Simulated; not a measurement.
# Na: energies, forces and stress near the listed structure

How do energy, forces, pressure and gap of Na change under random distortions, further strains and shifts, distortions that keep the symmetry? Each case is one self-consistent run.

Method: DFT PBE, scalar-relativistic, plane waves, PAW.

2 further runs of the same task are left out: 1 that didn't finish, 1 set aside as unsound or not needed.

### 1 The system as given

The structure is hexagonal, space group P6_3/mmc (No. 194). Conventional cell: a = 3.767 Å, b = 3.767 Å, c = 6.154 Å, α = 90.00°, β = 90.00°, γ = 120.00°. Na (site symmetry -6m2) has 12 Na at 3.77 Å as nearest neighbours.

Coordinates:

```cif
data_structure
_symmetry_space_group_name_H-M 'P6_3/mmc'
_symmetry_Int_Tables_number 194
_cell_length_a 3.7670
_cell_length_b 3.7670
_cell_length_c 6.1540
_cell_angle_alpha 90.000
_cell_angle_beta 90.000
_cell_angle_gamma 120.000
_cell_volume 75.63
loop_
_atom_site_label
_atom_site_type_symbol
_atom_site_symmetry_multiplicity
_atom_site_Wyckoff_symbol
_atom_site_fract_x
_atom_site_fract_y
_atom_site_fract_z
_atom_site_occupancy
Na1 Na 2 c 0.33333 0.66667 0.25000 1
```

The structure comes from the Crystallography Open Database.

### 2 A change within a subgroup

The change: strain xx, yy, zz, yz, xz, xy = +1.1, +2.2, +1.9, +0.0, -0.1, +1.0 %; atoms moved by 0.06 Å root mean square, at most 0.06 Å.

Contents of input.yaml:

```yaml
crystal:
  lattice:
    - [3.8068558682, 0.03767001, -0.0031642808]
    - [-1.8708047485, 3.3156786647, 0.0031480533]
    - [-0.00516936, 0.00295392, 6.27012598]
  atoms:
    - { symbol: Na, position: [0.3265997565, 0.6734002435, 0.2566400836] }
    - { symbol: Na, position: [0.6734002435, 0.3265997565, 0.7433599164] }
basis:
  ecutwfc: 420
kpoints:
  mp_grid: { grid: [12, 12, 6] }
hamiltonian:
  xc: pbe
scf:
  occupations: { method: gaussian, width: 0.1 }
output:
  forces: true
  stress: true
  eigenvalues: true
  write_density: true
  write_potential: true
  elf: true
  volumetric_format: npy
```

On the command line:

```
$ dft run input.yaml --threads 1 --pin off --max-ram 1331MiB --backend cpu --events-out ev --progress --plain --runs-dir out
```

Standard output, cut to the lines that bear on the results:

```text
Warning: 2 symmetry operations that the atoms keep within the bar at which the run's group was sought (crystal.symmetry.tolerance 1.0e-5, or twice it) were not taken beside the 2 unitary ones that the detection took (of a slab, those that keep its plane). If the more symmetric cell is [...]
Warning: RAYON_NUM_THREADS=1 ignored (pool sized by the plan → 1); use --threads N
[...]
Pseudopotentials: kind: paw
Pseudopotential: Na, paw, valence charge 9, recommended cutoff 420 eV (normal), Na.paw
Functional definition: PBE
[...]
Crystal: 2 atoms, lattice volume = 79.585 Å³
Basis set: ecut = 420 eV, 1553 PW (Γ), exchange–correlation on 54×54×90 points (8 copies of the dense FFT grid, shifted against one another)
Bands: 13, of which v1, the nominal top of the filled ones, is band 9 counted from 1 (8 counted from 0)
Symmetry: 2 space group operations
k-points: 436 of 864
[...]
SCF iter   1: F=—  HF=-2972.827181 eV  |F-HF|=—  |Δ(HF+E_count)|=         —  Δρ=5.52e-4  dr2=1.84e-4  ethr=1.77e-3  ⟨swp⟩=4.1  Hψ=28489  notcnv=0
[...]
SCF iter   6: F=-2972.826656 eV  HF=-2972.826656 eV  |F-HF|=9.05e-9  |Δ(HF+E_count)|=   4.08e-8  Δρ=5.12e-6  dr2=1.90e-8  ethr=5.56e-10  ⟨swp⟩=8.0  Hψ=34617  notcnv=0
[...]
SCF converged after 6 iterations
Free energy (F): -2972.826656 eV
[...]
E sigma→0 (E₀):  -2972.824055 eV
Entropy (-TS):   -0.005201 eV (-2.601 meV/atom)
Fermi energy:    1.394251 eV
[...]
--- Forces (eV/Å), atoms counted from 1 ---
  atom   1  Na     0.00170031    -0.00098151    -0.04888048
  atom   2  Na    -0.00170031     0.00098151     0.04888048
[...]
--- Stress (GPa, compression-positive) ---
       -0.483801      -0.001948       0.001606
       -0.001948      -0.486064      -0.000888
        0.001606      -0.000888      -0.456144
  P = ⅓ Tr σ = -0.4753 GPa (-4.753 kbar)
--- Band table (eV; the first three rows and the last of 436) ---
  k-point 0: bands = ["-51.5991", "-51.5979", "-23.5329", "-23.5106", "-23.5096", "-23.5063", "-23.5062", "-23.5058", "-1.6836", "1.9854", "2.3191", "10.8732", "11.2138"]
[...]
```

Wall time 27 s (1 thread of an Arm CPU, shared host); peak memory 0.59 GiB.

Axes a, b and c in the maps are those of this run's conventional cell (a, b, c = 6.556, 3.872, 6.270 Å).

Density in a lattice plane of the grid's cell (edges 6.56 and 6.27 Å, at 0.500 of the third edge), which holds Na.

Values in e/Å³, 12 rows by 12 columns:
```
 0.03  0.04  0.07  0.04  0.03  0.02  0.02  0.02  0.03  0.03  0.03  0.03
 0.04  0.37  3.29  0.72  0.05  0.03  0.03  0.03  0.03  0.03  0.03  0.03
 0.05  2.65 19.10  5.29  0.09  0.03  0.03  0.03  0.03  0.03  0.03  0.03
 0.04  0.59  5.57  1.18  0.05  0.03  0.03  0.03  0.03  0.03  0.03  0.03
 0.03  0.05  0.12  0.06  0.03  0.03  0.03  0.03  0.03  0.03  0.03  0.03
 0.03  0.03  0.03  0.03  0.03  0.03  0.03  0.03  0.03  0.03  0.03  0.03
 0.03  0.03  0.03  0.03  0.03  0.03  0.03  0.03  0.03  0.06  0.12  0.05
 0.04  0.03  0.03  0.03  0.03  0.03  0.03  0.03  0.05  1.18  5.57  0.59
 0.05  0.03  0.03  0.03  0.03  0.03  0.03  0.03  0.09  5.29 19.10  2.65
 0.04  0.03  0.03  0.03  0.03  0.03  0.03  0.03  0.05  0.72  3.29  0.37
 0.03  0.03  0.03  0.03  0.03  0.02  0.02  0.02  0.03  0.04  0.07  0.04
 0.03  0.03  0.03  0.03  0.03  0.02  0.02  0.02  0.03  0.03  0.03  0.03
```
Columns run along the first of these edges and rows up along the second, over one cell in 12 and 12 even steps from the bottom left corner. Atoms in the plane (fractional): Na at (0.83, 0.26), Na at (0.17, 0.74).

ELF in the same plane.

Values, 12 rows by 12 columns:
```
0.20 0.03 0.04 0.03 0.14 0.44 0.48 0.49 0.51 0.53 0.54 0.51
0.03 0.33 0.59 0.42 0.03 0.30 0.50 0.48 0.48 0.52 0.56 0.43
0.02 0.60 0.20 0.58 0.06 0.22 0.51 0.48 0.46 0.51 0.56 0.35
0.03 0.42 0.59 0.50 0.03 0.30 0.51 0.50 0.49 0.54 0.57 0.43
0.17 0.03 0.09 0.03 0.11 0.45 0.51 0.52 0.53 0.55 0.56 0.52
0.46 0.31 0.18 0.27 0.47 0.51 0.50 0.51 0.47 0.27 0.18 0.31
0.17 0.52 0.56 0.55 0.53 0.52 0.51 0.45 0.11 0.03 0.09 0.03
0.03 0.43 0.57 0.54 0.49 0.50 0.51 0.30 0.03 0.50 0.59 0.42
0.02 0.35 0.56 0.51 0.46 0.48 0.51 0.22 0.06 0.58 0.20 0.60
0.03 0.43 0.56 0.52 0.48 0.48 0.50 0.30 0.03 0.42 0.59 0.33
0.20 0.51 0.54 0.53 0.51 0.49 0.48 0.44 0.14 0.03 0.04 0.03
0.46 0.35 0.24 0.32 0.46 0.48 0.47 0.48 0.46 0.32 0.24 0.35
```
Columns run along the first of these edges and rows up along the second, over one cell in 12 and 12 even steps from the bottom left corner. Atoms in the plane (fractional): Na at (0.83, 0.26), Na at (0.17, 0.74).

Both are smooth fields of the valence electrons: close to the nuclei they are not physical.

Maxima of ELF outside the ion cores: 0.58 between the atoms, 2.3 Å from Na.

### 3 A distortion that keeps the symmetry

The change: strain xx, yy, zz, yz, xz, xy = +1.5, +1.5, -7.5, +0.0, +0.0, +0.0 %.

Contents of input.yaml:

```yaml
crystal:
  lattice:
    - [3.8241087327, 0.0, 0.0]
    - [-1.9120543664, 3.3117753094, 0.0]
    - [0.0, 0.0, 5.69343464]
  atoms:
    - { symbol: Na, position: [0.3333333333, 0.6666666667, 0.25] }
    - { symbol: Na, position: [0.6666666667, 0.3333333333, 0.75] }
basis:
  ecutwfc: 420
kpoints:
  mp_grid: { grid: [15, 15, 8] }
hamiltonian:
  xc: pbe
scf:
  occupations: { method: gaussian, width: 0.1 }
output:
  forces: true
  stress: true
  eigenvalues: true
  populations: true
```

On the command line:

```
$ dft run input.yaml --threads 1 --pin off --max-ram 1331MiB --backend cpu --events-out ev --progress --plain --runs-dir out
```

Standard output, cut to the lines that bear on the results:

```text
Warning: RAYON_NUM_THREADS=1 ignored (pool sized by the plan → 1); use --threads N
[...]
[... 3 set-up lines as earlier in the session ...]
[...]
Crystal: 2 atoms, lattice volume = 72.105 Å³
Basis set: ecut = 420 eV, 1411 PW (Γ), exchange–correlation on 54×54×80 points (8 copies of the dense FFT grid, shifted against one another)
Bands: 13, of which v1, the nominal top of the filled ones, is band 9 counted from 1 (8 counted from 0)
Symmetry: 24 space group operations
Space group: P63/mmc (ITA 194), of the structure as read, at distance tolerance 4.2e-5 Å
k-points: 135 of 1800
[...]
SCF iter   1: F=—  HF=-2972.822590 eV  |F-HF|=—  |Δ(HF+E_count)|=         —  Δρ=5.51e-4  dr2=1.42e-4  ethr=1.77e-3  ⟨swp⟩=4.2  Hψ=8893  notcnv=0
[...]
SCF iter   6: F=-2972.822099 eV  HF=-2972.822099 eV  |F-HF|=2.63e-10  |Δ(HF+E_count)|=  7.78e-10  Δρ=7.67e-7  dr2=1.53e-10  ethr=8.37e-12  ⟨swp⟩=1.9  Hψ=5607  notcnv=0
[...]
SCF converged after 6 iterations
Free energy (F): -2972.822099 eV
[...]
E sigma→0 (E₀):  -2972.819942 eV
Entropy (-TS):   -0.004313 eV (-2.157 meV/atom)
Fermi energy:    1.870933 eV
[...]
--- Forces (eV/Å), atoms counted from 1 ---
  atom   1  Na     0.00000000     0.00000000    -0.00000000
  atom   2  Na     0.00000000    -0.00000000     0.00000000
[...]
--- Stress (GPa, compression-positive) ---
       -0.016392      -0.000000      -0.000000
       -0.000000      -0.016392      -0.000000
       -0.000000      -0.000000       0.800667
  P = ⅓ Tr σ = 0.2560 GPa (2.560 kbar)
--- Band table (eV; the first three rows and the last of 135) ---
  k-point 0: bands = ["-51.1200", "-51.1169", "-23.0717", "-23.0311", "-23.0311", "-23.0238", "-23.0223", "-23.0223", "-1.4733", "2.8829", "3.4212", "11.2421", "11.2421"]
[...]
--- Löwdin populations: 2 sites ---
  site symbol       q [e]
     0     Na      8.9648
     1     Na      8.9648
  spilling = 0.003913 (of n_electrons = 18.000000)
```

It took 6.7 s on 1 thread of an Arm CPU, shared host; peak memory 0.36 GiB.

Site by site:

```tsv
atom	Löwdin electrons
Na1	8.96
Na2	8.96
```

### 4 Changing settings: pseudopotentials.kind paw, pseudopotentials.source jth, ecutwfc left out

Edit input.yaml of step 3 so:

```diff
@@ -8,4 +8,2 @@
     - { symbol: Na, position: [0.6666666667, 0.3333333333, 0.75] }
-basis:
-  ecutwfc: 420
 kpoints:
@@ -14,2 +12,3 @@
   xc: pbe
+  pseudopotentials: { kind: paw, source: jth }
 scf:
@@ -18,4 +17,3 @@
   forces: true
+  eigenvalues: true
   stress: true
-  eigenvalues: true
-  populations: true
```

On the command line:

```
$ dft run input.yaml --threads 1 --pin off --max-ram 1331MiB --backend cpu --events-out ev --progress --plain --runs-dir out
```

Standard output, cut to the lines that bear on the results:

```text
Warning: <dir> the checks of this Na dataset prove no rule for summing its radial tables, as where they were carried onto another mesh than they were made on, and Gregory's rule is taken, under which a leading mesh point left out moves its sums only by what lay on the interval it spanned. [...]
Warning: RAYON_NUM_THREADS=1 ignored (pool sized by the plan → 1); use --threads N
[...]
[... 1 set-up line as earlier in the session ...]
Pseudopotential: Na, paw, valence charge 9, recommended cutoff 1440 eV (normal), Na.paw
[... 1 set-up line as earlier in the session ...]
[...]
Crystal: 2 atoms, lattice volume = 72.105 Å³
Basis set: ecut = 1440 eV, 8909 PW (Γ), exchange–correlation on 96×96×144 points (8 copies of the dense FFT grid, shifted against one another)
Bands: 13, of which v1, the nominal top of the filled ones, is band 9 counted from 1 (8 counted from 0)
[... 2 set-up lines as earlier in the session ...]
k-points: 135 of 1800
[...]
SCF iter   1: F=—  HF=-2972.857427 eV  |F-HF|=—  |Δ(HF+E_count)|=         —  Δρ=4.08e-3  dr2=2.22e-2  ethr=3.10e-3  ⟨swp⟩=4.4  Hψ=8546  notcnv=0
[...]
SCF iter   6: F=-2972.852626 eV  HF=-2972.852626 eV  |F-HF|=1.09e-10  |Δ(HF+E_count)|=   7.47e-9  Δρ=5.75e-7  dr2=1.59e-10  ethr=3.13e-11  ⟨swp⟩=2.0  Hψ=5270  notcnv=0
[...]
SCF converged after 6 iterations
Free energy (F): -2972.852626 eV
[...]
E sigma→0 (E₀):  -2972.850473 eV
Entropy (-TS):   -0.004306 eV (-2.153 meV/atom)
Fermi energy:    1.899140 eV
[...]
--- Forces (eV/Å), atoms counted from 1 ---
  atom   1  Na    -0.00000000     0.00000000    -0.00000000
  atom   2  Na    -0.00000000     0.00000000     0.00000000
[...]
--- Stress (GPa, compression-positive) ---
        0.009832       0.000000      -0.000000
       -0.000000       0.009832      -0.000000
       -0.000000      -0.000000       0.826985
  P = ⅓ Tr σ = 0.2822 GPa (2.822 kbar)
--- Band table (eV; the first three rows and the last of 135) ---
  k-point 0: bands = ["-51.0978", "-51.0946", "-23.0496", "-23.0090", "-23.0090", "-23.0017", "-23.0002", "-23.0002", "-1.4494", "2.9086", "3.4632", "11.3692", "11.3692"]
[...]
```

It took 27 s on 1 thread of an Arm CPU, shared host; peak memory 0.93 GiB.

```tsv
run	ending	energy change	pressure (GPa)	gap (eV)	force (eV/Å)	cycles	time
step 3	converged	-	0.3	0.00	0.00	6	6.7 s
variant	converged	not comparable	0.3	0.00	0.00	6	27 s
```

After a change of potentials the difference of the totals has no physical meaning; pressure, gap, moments and forces, where computed, barely move. Cost: 27 s against 6.7 s.

### 5 A random distortion, cell strained

Against the listed cell: strain xx, yy, zz, yz, xz, xy = +3.3, +3.7, +3.3, +0.4, +0.0, +1.0 %; atoms moved by 0.03 Å root mean square, at most 0.03 Å.

Contents of input.yaml:

```yaml
crystal:
  lattice:
    - [3.8921784408, 0.03767001, 0.0007910702]
    - [-1.9134660348, 3.3633737621, 0.0139260434]
    - [0.00129234, 0.02701606, 6.3589282]
  atoms:
    - { symbol: Na, position: [0.3338455897, 0.6592547602, 0.2512902177] }
    - { symbol: Na, position: [0.6661544103, 0.3407452398, 0.7487097823] }
basis:
  ecutwfc: 420
kpoints:
  mp_grid: { grid: [12, 12, 6] }
hamiltonian:
  xc: pbe
scf:
  occupations: { method: gaussian, width: 0.1 }
output:
  forces: true
  stress: true
  eigenvalues: true
```

On the command line:

```
$ dft run input.yaml --threads 1 --pin off --max-ram 1331MiB --backend cpu --events-out ev --progress --plain --runs-dir out
```

Standard output, cut to the lines that bear on the results:

```text
Warning: RAYON_NUM_THREADS=1 ignored (pool sized by the plan → 1); use --threads N
[...]
[... 3 set-up lines as earlier in the session ...]
[...]
Crystal: 2 atoms, lattice volume = 83.701 Å³
Basis set: ecut = 420 eV, 1667 PW (Γ), exchange–correlation on 54×54×90 points (8 copies of the dense FFT grid, shifted against one another)
Bands: 13, of which v1, the nominal top of the filled ones, is band 9 counted from 1 (8 counted from 0)
[... 1 set-up line as earlier in the session ...]
Space group: P-1 (ITA 2), of the structure as read, at distance tolerance 4.4e-5 Å
k-points: 436 of 864
[...]
SCF iter   1: F=—  HF=-2972.812467 eV  |F-HF|=—  |Δ(HF+E_count)|=         —  Δρ=5.59e-4  dr2=1.43e-4  ethr=1.77e-3  ⟨swp⟩=4.0  Hψ=28367  notcnv=0
[...]
SCF iter   6: F=-2972.811923 eV  HF=-2972.811923 eV  |F-HF|=1.11e-9  |Δ(HF+E_count)|=   9.95e-9  Δρ=1.68e-6  dr2=4.80e-9  ethr=4.91e-10  ⟨swp⟩=3.4  Hψ=20839  notcnv=0
[...]
SCF converged after 6 iterations
Free energy (F): -2972.811923 eV
[...]
E sigma→0 (E₀):  -2972.809189 eV
Entropy (-TS):   -0.005468 eV (-2.734 meV/atom)
Fermi energy:    1.198272 eV
[...]
--- Forces (eV/Å), atoms counted from 1 ---
  atom   1  Na    -0.00923042     0.00612898    -0.00853777
  atom   2  Na     0.00923042    -0.00612898     0.00853777
[...]
--- Stress (GPa, compression-positive) ---
       -0.735106      -0.066120      -0.003415
       -0.066120      -0.803445      -0.024148
       -0.003415      -0.024148      -0.716472
  P = ⅓ Tr σ = -0.7517 GPa (-7.517 kbar)
--- Band table (eV; the first three rows and the last of 436) ---
  k-point 0: bands = ["-51.8367", "-51.8357", "-23.7674", "-23.7490", "-23.7479", "-23.7455", "-23.7450", "-23.7449", "-1.7779", "1.8032", "2.0995", "10.4260", "10.6334"]
[...]
```

It took 19 s on 1 thread of an Arm CPU, shared host; peak memory 0.62 GiB.

(Continued in part 2 of 2.)
